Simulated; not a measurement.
**TaCo: relaxation of cell and atoms with LDA**

TaCo:

```
Ta Co
1.0
     3.06840    0.00000    0.00000
     0.00000    3.06840    0.00000
     0.00000    0.00000    3.06840
Ta Co
1 1
Direct
  0.00000 0.00000 0.00000
  0.50000 0.50000 0.50000
```

The cell comes from a database or a generator and needn't be the stable form of this composition.

| Item | Value |
| --- | --- |
| Program | unnamed code |
| Task | relaxation of cell and atoms |
| Functional | LDA |
| Potentials or basis | built-in PAW |
| Cutoff | 420 eV (not typed: the program's choice for these potentials) |
| k mesh | 9 × 9 × 9 |
| Occupations | fermi-dirac, width 0.05 eV |
| Spin | collinear spin, ferromagnetic start |
| Starting moments | [0.0, 2.0] μB |

- Relaxed volume: 13.44 Å³/atom
- Relaxed cell: a = 2.996 Å, b = 2.996 Å, c = 2.996 Å, α = 90.00°, β = 90.00°, γ = 90.00°
- Space group after relaxing (to 0.05 Å): Pm-3m (No. 221)
- Energy gained by relaxing: 53.5 meV/atom
- Ionic steps: 8
- Pressure after relaxing: 0.0 GPa
- Band gap on the k mesh: none (metal or under the smearing width)
- Net moment: 0.00 μB per cell
- Absolute moment: 0.00 μB per cell

Step by step:
```
step  energy change (eV)  largest force (eV/Å)  volume (Å³)
   1              0.0000                0.0000        28.89
   2             -0.0140                0.0000        25.22
   3             -0.1068                0.0000        27.09
   4             -0.1081                0.0000        26.92
   5             -0.1081                0.0000        26.90
   6             -0.1071                0.0000        26.90
   7             -0.1071                0.0000        26.89
   8             -0.1071                0.0000        26.89
```

Final structure:
```
CELL_PARAMETERS angstrom
2.99589 0.00000 0.00000
0.00000 2.99589 0.00000
0.00000 0.00000 2.99589
ATOMIC_POSITIONS crystal
Ta 0.00000 0.00000 0.00000
Co 0.50000 0.50000 0.50000
```

Levels at points of the mesh, in eV from the Fermi level:
Spin up:
```tsv
k point	band 11	band 12	band 13	band 14	band 15	band 16	band 17	band 18	band 19	band 20
(0.00, 0.00, 0.00)	-4.99	-1.85	-1.85	-1.85	0.59	0.59	4.46	4.46	4.46	8.60
```
Spin down:
```csv
k point,band 13,band 14,band 15,band 16,band 17,band 18
"(0.00, 0.00, 0.00)",-1.85,-1.85,0.59,0.59,4.46,4.46
```

It took 46 s on 2 threads of Intel(R) Xeon(R) Processor @ 2.50GHz (Skylake/Cascade Lake) (shared host), peak memory 0.35 GiB.

Caveat: the starting moments collapsed, and a magnetic state may lie lower; the plane-wave basis is chosen anew once the cell has moved, so the energies of steps on either side of that aren't comparable; the PAW data sets come from PBE, with cores solved anew for the run's functional, which leaves a small shift of forces and pressure; the starting moments weren't kept. The run has no spin-orbit coupling, so splittings on Ta are missing.
